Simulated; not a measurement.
# HoTe3: what a guessed cell relaxes into

Aim: relax a trial structure of HoTe3 and see where it ends.

Computed with an electronic-structure code (DFT PBE, scalar-relativistic, plane waves, PAW; 4f electrons in the core of a trivalent norm-conserving potential, unless a step's input says otherwise).

2 further runs of the same task are left out: 1 that didn't finish, 1 set aside as unsound or not needed.

## 1. The structure to begin with

Symmetry: Fm-3m, No. 225, cubic system. The conventional cell has a = 7.870 Å, b = 7.870 Å, c = 7.870 Å, α = 90.00°, β = 90.00°, γ = 90.00°. Around Ho (site symmetry m-3m) lie 8 Te at 3.41 Å. Te (site symmetry m-3m) is surrounded by 8 Te at 3.41 Å. Te (site symmetry -43m) is surrounded by 4 Ho at 3.41 Å and 4 Te at 3.41 Å.

As a file:

```cif
data_structure
_symmetry_space_group_name_H-M 'Fm-3m'
_symmetry_Int_Tables_number 225
_cell_length_a 7.8704
_cell_length_b 7.8704
_cell_length_c 7.8704
_cell_angle_alpha 90.000
_cell_angle_beta 90.000
_cell_angle_gamma 90.000
_cell_volume 487.52
loop_
_atom_site_label
_atom_site_type_symbol
_atom_site_symmetry_multiplicity
_atom_site_Wyckoff_symbol
_atom_site_fract_x
_atom_site_fract_y
_atom_site_fract_z
_atom_site_occupancy
Ho1 Ho 4 a 0.00000 0.00000 0.00000 1
Te1 Te 4 b 0.50000 0.00000 0.00000 1
Te2 Te 8 c 0.25000 0.25000 0.75000 1
```

Recipe of the guess: species swapped into a database cell of CeCd3 (Fm-3m, No. 225), with Ho on the Ce sites and Te on the Cd sites. Its size is a rough estimate.

## 2. A first look at the guess

File input.yaml:

```yaml
crystal:
  lattice:
    - [0.0, 3.93519675, 3.93519675]
    - [3.93519675, 0.0, 3.93519675]
    - [3.93519675, 3.93519675, 0.0]
  atoms:
    - { symbol: Ho, position: [0.0, 0.0, 0.0] }
    - { symbol: Te, position: [0.5, 0.5, 0.5] }
    - { symbol: Te, position: [0.75, 0.75, 0.75] }
    - { symbol: Te, position: [0.25, 0.25, 0.25] }
basis:
  ecutwfc: 690
kpoints:
  mp_grid: { grid: [4, 4, 4] }
hamiltonian:
  xc: pbe
  pseudopotentials:
    kind: paw
    paw: { Ho: "pseudopotentials/pbe/nc/lanthanide_3plus/Ho.nc.paw" }
scf:
  occupations: { method: gaussian, width: 0.1 }
  lower_state_search: "off"
output:
  forces: true
  stress: true
  eigenvalues: true
```

Started as:

```
dft run input.yaml --threads 1 --pin off --max-ram 2560MiB --backend cpu --events-out ev --progress --plain --runs-dir out
```

Log, shortened:

```text
[...]
SCF converged after 8 iterations
Free energy (F): -22142.616744 eV
[...]
E sigma→0 (E₀):  -22142.604025 eV
Entropy (-TS):   -0.025436 eV (-6.359 meV/atom)
Fermi energy:    10.253391 eV
[...]
--- Forces (eV/Å), atoms counted from 1 ---
  atom   1  Ho    -0.00000000     0.00000000     0.00000000
  atom   2  Te     0.00000000    -0.00000000    -0.00000000
  atom   3  Te    -0.00000000     0.00000000    -0.00000000
  atom   4  Te     0.00000000    -0.00000000     0.00000000
[...]
--- Stress (GPa, compression-positive) ---
       -3.695742       0.000000      -0.000000
       -0.000000      -3.695742       0.000000
        0.000000      -0.000000      -3.695742
  P = ⅓ Tr σ = -3.6957 GPa (-36.957 kbar)
--- Band table (eV; the first three rows and the last of 8) ---
[...]
```

Run time: 9.5 s. Hardware: 1 thread of Intel Xeon at 2.50GHz (Skylake/Cascade Lake), shared host; peak memory 0.45 GiB.

The probe gives pressure -3.7 GPa, largest force 0.00 eV/Å, gap on this mesh none (metal). The coarse relaxation is skipped.

## 3. Full relaxation

Edit input.yaml of step 2 so:

```diff
@@ -13,3 +13,3 @@
 kpoints:
-  mp_grid: { grid: [4, 4, 4] }
+  mp_grid: { grid: [10, 10, 10] }
 hamiltonian:
@@ -21,3 +21,2 @@
   occupations: { method: gaussian, width: 0.1 }
-  lower_state_search: "off"
 output:
@@ -26 +25,10 @@
   eigenvalues: true
+  write_density: true
+  write_potential: true
+  elf: true
+  volumetric_format: npy
+relax:
+  adjacent_minimum: "off"
+  f_tol: 0.01
+  max_steps: 80
+  cell: { stress_tol: 0.05 }
```

Started as:

```
dft run input.yaml --threads 1 --pin off --max-ram 2560MiB --backend cpu --events-out ev --progress --plain --runs-dir out
```

Log:

```text
Warning: RAYON_NUM_THREADS=1 ignored (pool sized by the plan → 1); use --threads N
Ho: read from a norm-conserving record beside PAW files; such a site has no one-centre terms, and under a hybrid no exact exchange with its core (scaled_semilocal), whatever hamiltonian.pseudopotentials.frozen_core_exchange says
Engine: dft, x86_64-unknown-linux-gnu
Pseudopotentials: kind: paw
Pseudopotential: Ho, nc, valence charge 11, recommended cutoff 680.284656 eV (normal), <dir>
Pseudopotential: Te, paw, valence charge 16, recommended cutoff 420 eV (normal), Te.paw
Functional definition: PBE
  parameter kappa = 0.804
  parameter beta = 0.06672455060314922
  exchange = pbe_x(kappa = kappa, mu = beta*pi^2/3)
  correlation = pbe_c(beta = beta)
Crystal: 4 atoms, lattice volume = 121.879 Å³
Basis set: ecut = 690 eV, 5029 PW (Γ), exchange–correlation on 96×96×96 points (8 copies of the dense FFT grid, shifted against one another)
Bands: 36, of which v1, the nominal top of the filled ones, is band 30 counted from 1 (29 counted from 0)
Symmetry: 48 space group operations
Space group: Fm-3m (ITA 225), of the structure as read, at distance tolerance 5.0e-5 Å
k-points: 47 of 1000
Non-local potential: Ho, projectors of the file, l = 0: 2, l = 1: 2, l = 2: 2, l = 3: 1
Non-local potential: Te, projectors of the file, l = 0: 2, l = 1: 2, l = 2: 2, l = 3: 2
PAW form: soft (Blöchl's): semilocal exchange-correlation on the pseudo side does not see the compensation charge
PAW one-centre angular grid: Te, 590 points (default); XC on 64 Gauss nodes
Initial density: superposition of atomic densities (chi_scale 0.1, normalization cell, long waves kept (reshape's long-wave potential 0.00 eV rms))
Initial wavefunctions: pseudopotential atomic-orbital guess
Functional: x = pbe(κ = 0.804, μ = 0.2195149727645171), c = pbe(β = 0.06672455060314922)
SCF iter   1: F=—  HF=-22143.504206 eV  |F-HF|=—  |Δ(HF+E_count)|=         —  Δρ=3.23e-2  dr2=4.07e0  ethr=3.10e-3  ⟨swp⟩=6.7  Hψ=6998  notcnv=0
preconditioner: auto → Kerker (q_TF=auto, 2.418 Å⁻¹)  [metal: Δε(μ)=0.016 eV  Ē_g=6.597 eV  σ=0.100 eV  W_gap=0.09  n_scr=26 (ndim 8)  ℏωp=15.4 eV  f_vac=0.000  D(μ)=3.66/eV (n_scr^D=26)]
SCF iter   2: F=—  HF=-22142.821591 eV  |F-HF|=—  |Δ(HF+E_count)|=   6.83e-1  Δρ=1.49e-2  dr2=7.64e-1  ethr=3.10e-3  ⟨swp⟩=3.0  Hψ=2449  notcnv=0  defer=71
SCF iter   3: F=—  HF=-22142.662962 eV  |F-HF|=—  |Δ(HF+E_count)|=   1.59e-1  Δρ=2.94e-3  dr2=1.44e-2  ethr=1.30e-3  ⟨swp⟩=3.4  Hψ=2501  notcnv=0  defer=71
SCF iter   4: F=—  HF=-22142.661038 eV  |F-HF|=—  |Δ(HF+E_count)|=   1.92e-3  Δρ=8.35e-4  dr2=9.85e-4  ethr=2.45e-5  ⟨swp⟩=2.1  Hψ=2906  notcnv=0  defer=69
SCF iter   5: F=—  HF=-22142.661192 eV  |F-HF|=—  |Δ(HF+E_count)|=   1.54e-4  Δρ=2.40e-4  dr2=1.05e-4  ethr=1.67e-6  ⟨swp⟩=2.4  Hψ=2769  notcnv=0  defer=69
SCF iter   6: F=—  HF=-22142.661194 eV  |F-HF|=—  |Δ(HF+E_count)|=   2.03e-6  Δρ=7.56e-5  dr2=9.98e-6  ethr=1.78e-7  ⟨swp⟩=2.1  Hψ=2926  notcnv=0  defer=69
SCF iter   7: F=—  HF=-22142.661156 eV  |F-HF|=—  |Δ(HF+E_count)|=   3.77e-5  Δρ=1.15e-5  dr2=2.20e-7  ethr=1.69e-8  ⟨swp⟩=2.3  Hψ=2913  notcnv=0  defer=69
SCF iter   8: F=-22142.661156 eV  HF=-22142.661156 eV  |F-HF|=1.12e-8  |Δ(HF+E_count)|=   4.32e-8  Δρ=3.06e-6  dr2=1.80e-8  ethr=1.69e-10  ⟨swp⟩=18.6  Hψ=15257  notcnv=0
SCF 1 converged in 8 iterations: F = -22142.661156 eV  dr2 = 1.80e-8
relax step   1: F+E_penalty+E_count = -22142.66115627 eV  Δ(F+E_penalty+E_count) = +0.000e0 eV  max|allowed force component| = 7.951e-19 eV/Å  Δτ_max = 0.0000 Å  P = -3.475 GPa  Ω = 121.879 Å³  (8 SCF iters, dr2 threshold 1.00e-7 eV, accepted)
Crystal: 4 atoms, lattice volume = 111.144 Å³
Basis set: ecut = 690 eV, 4621 PW (Γ), exchange–correlation on 96×96×96 points (8 copies of the dense FFT grid, shifted against one another)
Initial density: handed on by an earlier stage of this run
Initial wavefunctions: those handed on with the density
iter 1 solved again at ethr=3.14e-4 eV; its pass at ethr=3.10e-3 eV (dr2=1.85e-1 eV) is discarded
SCF iter   1: F=—  HF=-22142.800725 eV  |F-HF|=—  |Δ(HF+E_count)|=         —  Δρ=6.52e-3  dr2=1.85e-1  ethr=3.14e-4  ⟨swp⟩=1.7  Hψ=9517  notcnv=0
preconditioner: auto → Kerker (q_TF=auto, 2.455 Å⁻¹)  [metal: Δε(μ)=0.016 eV  Ē_g=7.442 eV  σ=0.100 eV  W_gap=0.09  n_scr=26 (ndim 8)  ℏωp=16.1 eV  f_vac=0.000  D(μ)=3.82/eV (n_scr^D=26)]
SCF iter   2: F=—  HF=-22142.768017 eV  |F-HF|=—  |Δ(HF+E_count)|=   3.27e-2  Δρ=3.55e-3  dr2=5.65e-2  ethr=3.14e-4  ⟨swp⟩=2.3  Hψ=2008  notcnv=0
SCF iter   3: F=—  HF=-22142.754199 eV  |F-HF|=—  |Δ(HF+E_count)|=   1.38e-2  Δρ=6.57e-4  dr2=4.04e-4  ethr=9.58e-5  ⟨swp⟩=2.9  Hψ=2943  notcnv=0
SCF iter   4: F=—  HF=-22142.754328 eV  |F-HF|=—  |Δ(HF+E_count)|=   1.29e-4  Δρ=2.33e-4  dr2=6.22e-5  ethr=6.85e-7  ⟨swp⟩=2.3  Hψ=2758  notcnv=0
SCF iter   5: F=—  HF=-22142.754297 eV  |F-HF|=—  |Δ(HF+E_count)|=   3.19e-5  Δρ=5.49e-5  dr2=3.64e-6  ethr=1.05e-7  ⟨swp⟩=2.0  Hψ=3062  notcnv=0
SCF iter   6: F=-22142.754296 eV  HF=-22142.754296 eV  |F-HF|=3.94e-8  |Δ(HF+E_count)|=   7.16e-7  Δρ=9.67e-6  dr2=1.17e-7  ethr=6.78e-10  ⟨swp⟩=14.3  Hψ=15763  notcnv=0
SCF 2 converged in 6 iterations: F = -22142.754296 eV  dr2 = 1.17e-7
  Residual-converged pass: ⟨swp⟩=1.0  Hψ=1880  notcnv=0  max |occ|·‖R‖ = 7.0e-9 eV (tolerance 1.0e-8 eV)  dr2=1.17e-7  dr2_onsite=1.99e-8  max |Δocc| = 2.5e-10
relax step   2: F+E_penalty+E_count = -22142.75429581 eV  Δ(F+E_penalty+E_count) = -9.314e-2 eV  max|allowed force component| = 8.588e-18 eV/Å  Δτ_max = 0.0000 Å  P = +1.098 GPa  Ω = 111.144 Å³  energy of the carried Pulay correction = +1.421e-4 eV  (6 SCF iters, dr2 threshold 4.00e-7 eV, accepted)
Crystal: 4 atoms, lattice volume = 113.545 Å³
Basis set: ecut = 690 eV, 4645 PW (Γ), exchange–correlation on 96×96×96 points (8 copies of the dense FFT grid, shifted against one another)
iter 1 solved again at ethr=1.84e-5 eV; its pass at ethr=3.10e-3 eV (dr2=1.08e-2 eV) is discarded
SCF iter   1: F=—  HF=-22142.764067 eV  |F-HF|=—  |Δ(HF+E_count)|=         —  Δρ=1.55e-3  dr2=1.08e-2  ethr=1.84e-5  ⟨swp⟩=1.0  Hψ=9761  notcnv=0
preconditioner: auto → Kerker (q_TF=auto, 2.446 Å⁻¹)  [metal: Δε(μ)=0.019 eV  Ē_g=7.515 eV  σ=0.100 eV  W_gap=0.11  n_scr=26 (ndim 8)  ℏωp=16.0 eV  f_vac=0.000  D(μ)=4.88/eV (n_scr^D=50)]
SCF iter   2: F=—  HF=-22142.762173 eV  |F-HF|=—  |Δ(HF+E_count)|=   1.89e-3  Δρ=8.64e-4  dr2=3.47e-3  ethr=1.83e-5  ⟨swp⟩=1.5  Hψ=1778  notcnv=0
SCF iter   3: F=—  HF=-22142.761270 eV  |F-HF|=—  |Δ(HF+E_count)|=   9.02e-4  Δρ=1.69e-4  dr2=2.51e-5  ethr=5.88e-6  ⟨swp⟩=2.0  Hψ=2730  notcnv=0
SCF iter   4: F=—  HF=-22142.761234 eV  |F-HF|=—  |Δ(HF+E_count)|=   3.61e-5  Δρ=5.53e-5  dr2=4.46e-6  ethr=4.25e-8  ⟨swp⟩=2.0  Hψ=2707  notcnv=0
SCF iter   5: F=-22142.761234 eV  HF=-22142.761234 eV  |F-HF|=4.06e-8  |Δ(HF+E_count)|=   1.29e-7  Δρ=9.94e-6  dr2=1.23e-7  ethr=6.78e-10  ⟨swp⟩=11.5  Hψ=15401  notcnv=0
SCF 3 converged in 5 iterations: F = -22142.761234 eV  dr2 = 1.23e-7
relax step   3: F+E_penalty+E_count = -22142.76123420 eV  Δ(F+E_penalty+E_count) = -6.938e-3 eV  max|allowed force component| = 5.276e-18 eV/Å  Δτ_max = 0.0000 Å  P = -0.142 GPa  Ω = 113.545 Å³  energy of the carried Pulay correction = +1.092e-4 eV  (5 SCF iters, dr2 threshold 4.00e-7 eV, accepted)
Crystal: 4 atoms, lattice volume = 113.264 Å³
iter 1 solved again at ethr=2.36e-7 eV; its pass at ethr=3.10e-3 eV (dr2=1.39e-4 eV) is discarded
SCF iter   1: F=—  HF=-22142.761443 eV  |F-HF|=—  |Δ(HF+E_count)|=         —  Δρ=1.76e-4  dr2=1.39e-4  ethr=2.36e-7  ⟨swp⟩=2.0  Hψ=7951  notcnv=0
preconditioner: auto → Kerker (q_TF=auto, 2.447 Å⁻¹)  [metal: Δε(μ)=0.015 eV  Ē_g=7.487 eV  σ=0.100 eV  W_gap=0.09  n_scr=26 (ndim 8)  ℏωp=16.0 eV  f_vac=0.000  D(μ)=4.68/eV (n_scr^D=50)]
SCF iter   2: F=—  HF=-22142.761418 eV  |F-HF|=—  |Δ(HF+E_count)|=   2.49e-5  Δρ=9.73e-5  dr2=4.35e-5  ethr=2.36e-7  ⟨swp⟩=1.5  Hψ=1721  notcnv=0
SCF iter   3: F=—  HF=-22142.761368 eV  |F-HF|=—  |Δ(HF+E_count)|=   5.01e-5  Δρ=1.73e-5  dr2=2.99e-7  ethr=7.37e-8  ⟨swp⟩=2.0  Hψ=2687  notcnv=0
SCF iter   4: F=-22142.761368 eV  HF=-22142.761368 eV  |F-HF|=1.22e-8  |Δ(HF+E_count)|=   2.39e-8  Δρ=6.14e-6  dr2=5.02e-8  ethr=8.60e-11  ⟨swp⟩=12.6  Hψ=14570  notcnv=0
SCF 4 converged in 4 iterations: F = -22142.761368 eV  dr2 = 5.02e-8
relax step   4: F+E_penalty+E_count = -22142.76136819 eV  Δ(F+E_penalty+E_count) = -1.340e-4 eV  max|allowed force component| = 4.798e-18 eV/Å  Δτ_max = 0.0000 Å  P = -0.005 GPa  Ω = 113.264 Å³  energy of the carried Pulay correction = +1.130e-4 eV  (4 SCF iters, dr2 threshold 5.07e-8 eV, accepted)
Initial wavefunctions: pseudopotential atomic-orbital guess (no wavefunctions were taken with the density)
iter 1 solved again at ethr=1.41e-7 eV; its pass at ethr=3.10e-3 eV (dr2=8.32e-5 eV) is discarded
SCF iter   1: F=—  HF=-22142.761346 eV  |F-HF|=—  |Δ(HF+E_count)|=         —  Δρ=1.16e-5  dr2=5.49e-8  ethr=1.41e-7  ⟨swp⟩=4.0  Hψ=12420  notcnv=0
preconditioner: auto → Kerker (q_TF=auto, 2.447 Å⁻¹)  [metal: Δε(μ)=0.016 eV  Ē_g=7.491 eV  σ=0.100 eV  W_gap=0.09  n_scr=26 (ndim 8)  ℏωp=16.0 eV  f_vac=0.000  D(μ)=4.70/eV (n_scr^D=50)]
SCF iter   2: F=—  HF=-22142.761305 eV  |F-HF|=—  |Δ(HF+E_count)|=   4.17e-5  Δρ=6.40e-6  dr2=2.52e-8  ethr=9.31e-11  ⟨swp⟩=3.0  Hψ=4032  notcnv=0
SCF iter   3: F=—  HF=-22142.761305 eV  |F-HF|=—  |Δ(HF+E_count)|=   2.12e-8  Δρ=1.13e-6  dr2=1.91e-9  ethr=4.27e-11  ⟨swp⟩=2.0  Hψ=2198  notcnv=0
SCF iter   4: F=—  HF=-22142.761305 eV  |F-HF|=—  |Δ(HF+E_count)|=  5.46e-11  Δρ=4.18e-7  dr2=1.38e-10  ethr=3.23e-12  ⟨swp⟩=2.1  Hψ=2721  notcnv=0
SCF iter   5: F=-22142.761305 eV  HF=-22142.761305 eV  |F-HF|=3.64e-12  |Δ(HF+E_count)|=  5.46e-11  Δρ=9.27e-8  dr2=3.90e-12  ethr=1.00e-12  ⟨swp⟩=8.9  Hψ=10116  notcnv=0
SCF 5 converged in 5 iterations: F = -22142.761305 eV  dr2 = 3.90e-12
relax step   5: F+E_penalty+E_count = -22142.76130457 eV  Δ(F+E_penalty+E_count) = +6.362e-5 eV  max|allowed force component| = 4.554e-18 eV/Å  Δτ_max = 0.0000 Å  P = -0.006 GPa  Ω = 113.264 Å³  stress off target by 6.32e-3 GPa  SCF on the basis re-selected at this cell (its energy is not comparable with the rows above)  (5 SCF iters)
basis re-selected at this cell: Δ(F+E_penalty+E_count) = +6.362e-5 eV, ΔP = -0.001 GPa vs the last step (what re-selecting the basis moved, of the pressure what is left beyond the Pulay correction that the steps carried, after the strain that the cell walked since its last selection, with what the two solves' SCF thresholds leave and, on support functions, any second-order correction that the steps lacked; it is no measure of the basis error at this ecutwfc). This SCF's stress stands 6.32e-3 GPa from its target on what of the cell is left free (relax.cell.stress_tol is 5.00e-2 GPa) and its largest allowed force component is 4.55e-18 eV/Å (relax.f_tol is 1.00e-2 eV/Å): within both
SCF converged after 5 iterations
Free energy (F): -22142.761305 eV
Harris-Foulkes:  -22142.761305 eV  (|F-HF|=3.64e-12)
Internal energy: -22142.737825 eV  (E = F + TS)
E sigma→0 (E₀):  -22142.749565 eV
Entropy (-TS):   -0.023480 eV (-5.870 meV/atom)
Fermi energy:    11.277455 eV
--- Per-component energies (eV) ---
  E_band       = -787.982226
  E_kinetic    = 835.526092
  E_local      = -3744.164469  (includes V_loc(G=0)·N_el)
  E_nonlocal   = -916.833811
  E_hartree    = 2347.165455
  E_xc         = -674.963613
  E_vxc        = -517.104625  (∫ρ·V_xc dr)
  E_paw        = -13986.916753  (= ΣΔE_a)
  E_vpaw       = -1139.736328  (= ΣTr[D̂ρ^β])
  E_aug_tail   = 0.000137  (compensation charges beyond the density's cutoff)
  E_ewald      = -6002.550862
  E_smearing   = -0.023480  (= −TS)
  E_closure    = 0.000000  (closes the sum)
  Σ components = -22142.761305   (vs F -22142.761305, Δ=0.00e0)
--- Forces (eV/Å), atoms counted from 1 ---
  atom   1  Ho    -0.00000000     0.00000000     0.00000000
  atom   2  Te     0.00000000    -0.00000000     0.00000000
  atom   3  Te     0.00000000    -0.00000000     0.00000000
  atom   4  Te    -0.00000000    -0.00000000    -0.00000000
  max |Σ_I F_I| component: 2.60e-18 eV/Å
--- Stress (GPa, compression-positive) ---
       -0.006323      -0.000000      -0.000000
       -0.000000      -0.006323      -0.000000
        0.000000       0.000000      -0.006323
  P = ⅓ Tr σ = -0.0063 GPa (-0.063 kbar)
--- Band table (eV; the first three rows and the last of 47) ---
  k-point 0: bands = ["-38.5048", "-25.9282", "-25.9282", "-25.9282", "-25.9276", "-25.9276", "-25.3035", "-25.3035", "-25.3015", "-25.3015", "-25.3015", "-25.2975", "-25.2975", "-25.2975", "-25.2932", "-25.2932", "-13.2435", "-13.2435", "-13.2435", "-1.8386", "1.4257", "2.2166", "7.5603", "7.5603", "7.5603", "8.1624", "8.1624", "8.1624", "11.3624", "11.3624", "11.3624", "12.1130", "12.1130", "14.3639", "15.8845", "15.8845"]
  k-point 1: bands = ["-38.5048", "-25.9283", "-25.9283", "-25.9282", "-25.9276", "-25.9276", "-25.3033", "-25.3033", "-25.3014", "-25.3014", "-25.3013", "-25.2977", "-25.2976", "-25.2976", "-25.2934", "-25.2934", "-13.2446", "-13.2436", "-13.2436", "-1.7746", "1.3596", "2.1206", "7.3348", "7.4570", "7.4570", "8.2616", "8.2616", "8.7767", "10.9421", "11.2543", "11.2543", "12.3668", "12.3668", "14.7496", "15.8673", "15.8673"]
  k-point 2: bands = ["-38.5047", "-25.9283", "-25.9283", "-25.9282", "-25.9276", "-25.9276", "-25.3025", "-25.3025", "-25.3010", "-25.3010", "-25.3009", "-25.2981", "-25.2979", "-25.2979", "-25.2942", "-25.2942", "-13.2475", "-13.2439", "-13.2439", "-1.5877", "1.1627", "1.8814", "7.2593", "7.2593", "7.3071", "8.4556", "8.4556", "9.6930", "10.4185", "11.1070", "11.1070", "12.9083", "12.9083", "15.1470", "15.8465", "15.8465"]
  k-point 46: bands = ["-38.5047", "-25.9284", "-25.9283", "-25.9281", "-25.9275", "-25.9275", "-25.3019", "-25.3008", "-25.3008", "-25.3002", "-25.2994", "-25.2991", "-25.2987", "-25.2980", "-25.2960", "-25.2949", "-13.2526", "-13.2500", "-13.2472", "-0.0681", "0.2609", "0.4550", "5.6975", "7.1667", "8.1255", "8.4821", "10.4656", "10.6801", "11.2284", "11.4365", "11.7956", "13.3104", "14.2380", "14.6668", "14.7801", "14.9834"]
--- Relaxed structure (4 steps of the walk, 4 accepted, 1 SCFs on fresh bases) ---
  F+E_penalty+E_count = -22142.76130457 eV   max|allowed force component| = 4.554e-18 eV/Å   (the final SCF, on the basis selected at the relaxed cell)
  cell:  # Å, volume = 113.2642 Å³
    - [-2.1941945816656636e-33, 3.8402029468344296, 3.8402029468344296]
    - [3.8402029468344296, -1.4776578895397212e-33, 3.8402029468344296]
    - [3.8402029468344296, 3.8402029468344296, -7.165366921259424e-34]
  atoms:
    - { symbol: Ho, position: [3.622771115696476e-34, -2.9327441302860303e-34, -1.4584959995519663e-34] }
    - { symbol: Te, position: [0.5, 0.5, 0.5] }
    - { symbol: Te, position: [0.75, 0.75, 0.75] }
    - { symbol: Te, position: [0.25, 0.25, 0.25] }
```

It took 4.3 min on 1 thread of Intel Xeon at 2.50GHz (Skylake/Cascade Lake), shared host; peak memory 0.68 GiB.

Step by step:

```
step  energy from step 1 (eV/cell)  largest force component (eV/Å)  pressure (GPa)  volume (Å³)
   1                        0.0000                          0.0000           -3.47       121.88
   2                       -0.0931                          0.0000            1.10       111.14
   3                       -0.1001                          0.0000           -0.14       113.55
   4                       -0.1002                          0.0000           -0.01       113.26
   5                       -0.1001                          0.0000           -0.01       113.26
```

Step 1 is the start. Step 5 repeats the geometry before it on a plane-wave basis chosen anew for that cell, so its energy need not be comparable with the rows above.

Lengths and angles in the start's conventional setting:

|  | before | after | change |
| --- | --- | --- | --- |
| a (Å) | 7.870 | 7.680 | -2.4 % |
| b (Å) | 7.870 | 7.680 | -2.4 % |
| c (Å) | 7.870 | 7.680 | -2.4 % |
| volume (Å³/atom) | 30.47 | 28.32 | -7.1 % |
| shortest distance (Å) | 3.408 | 3.326 | -2.4 % |
| space group (0.01 Å) | Fm-3m | Fm-3m | same |

The run keeps the 48 symmetry operations of the start, so it could not have lowered the symmetry.

The maps below are laid out on this run's own conventional cell (a, b, c = 7.680, 7.680, 7.680 Å).

Density in a lattice plane of the grid's cell (edges 7.68 and 7.68 Å, at 0.000 of the third edge), which holds Ho and Te.

Ten even steps from '0' (0.07 e/Å³) to '9' (17.53 e/Å³):
```
111000000013531000000011
000000000000000000000000
000000000000000000000000
000000000000000000000000
000000000000000000000000
000000000000000000000000
000000000000000000000000
000000000000000000000000
531000000011111000000013
961000000011011000000016
531000000011111000000013
000000000000000000000000
000000000000000000000000
000000000000000000000000
000000000000000000000000
000000000000000000000000
000000000000000000000000
000000000000000000000000
111000000013531000000011
011000000016961000000011
```
Columns run along the first of these edges and rows up along the second, over one cell in 24 and 20 even steps from the bottom left corner. Atoms in the plane (fractional): Ho at (0.00, 0.00), Ho at (0.50, 0.50), Te at (0.00, 0.50), Te at (0.50, 1.00).

ELF in the same plane.

Values, 12 rows by 12 columns:
```
0.84 0.67 0.07 0.14 0.47 0.49 0.28 0.49 0.47 0.14 0.07 0.66
0.09 0.07 0.14 0.11 0.15 0.47 0.60 0.47 0.15 0.11 0.14 0.07
0.17 0.14 0.11 0.11 0.11 0.14 0.17 0.14 0.11 0.10 0.11 0.14
0.60 0.47 0.15 0.11 0.14 0.07 0.09 0.07 0.14 0.11 0.15 0.47
0.28 0.49 0.47 0.14 0.07 0.67 0.84 0.66 0.07 0.14 0.47 0.49
0.21 0.28 0.60 0.17 0.09 0.84 0.00 0.84 0.09 0.17 0.60 0.28
0.28 0.49 0.47 0.14 0.07 0.66 0.84 0.67 0.07 0.14 0.47 0.49
0.60 0.47 0.15 0.11 0.14 0.07 0.09 0.07 0.14 0.11 0.15 0.47
0.17 0.14 0.11 0.10 0.11 0.14 0.17 0.14 0.11 0.11 0.11 0.14
0.09 0.07 0.14 0.11 0.15 0.47 0.60 0.47 0.15 0.11 0.14 0.07
0.84 0.66 0.07 0.14 0.47 0.49 0.28 0.49 0.47 0.14 0.07 0.67
0.00 0.84 0.09 0.17 0.60 0.28 0.21 0.28 0.60 0.17 0.09 0.84
```
Columns run along the first of these edges and rows up along the second, over one cell in 12 and 12 even steps from the bottom left corner. Atoms in the plane (fractional): Ho at (0.00, 0.00), Ho at (0.50, 0.50), Te at (0.00, 0.50), Te at (0.50, 1.00).

Both are smooth fields of the valence electrons: close to the nuclei they are not physical.

Outside the cores ELF peaks at 0.77 beside Te, off the lines to its neighbours, 1.3 Å from Te.

(Continued in part 2 of 2.)
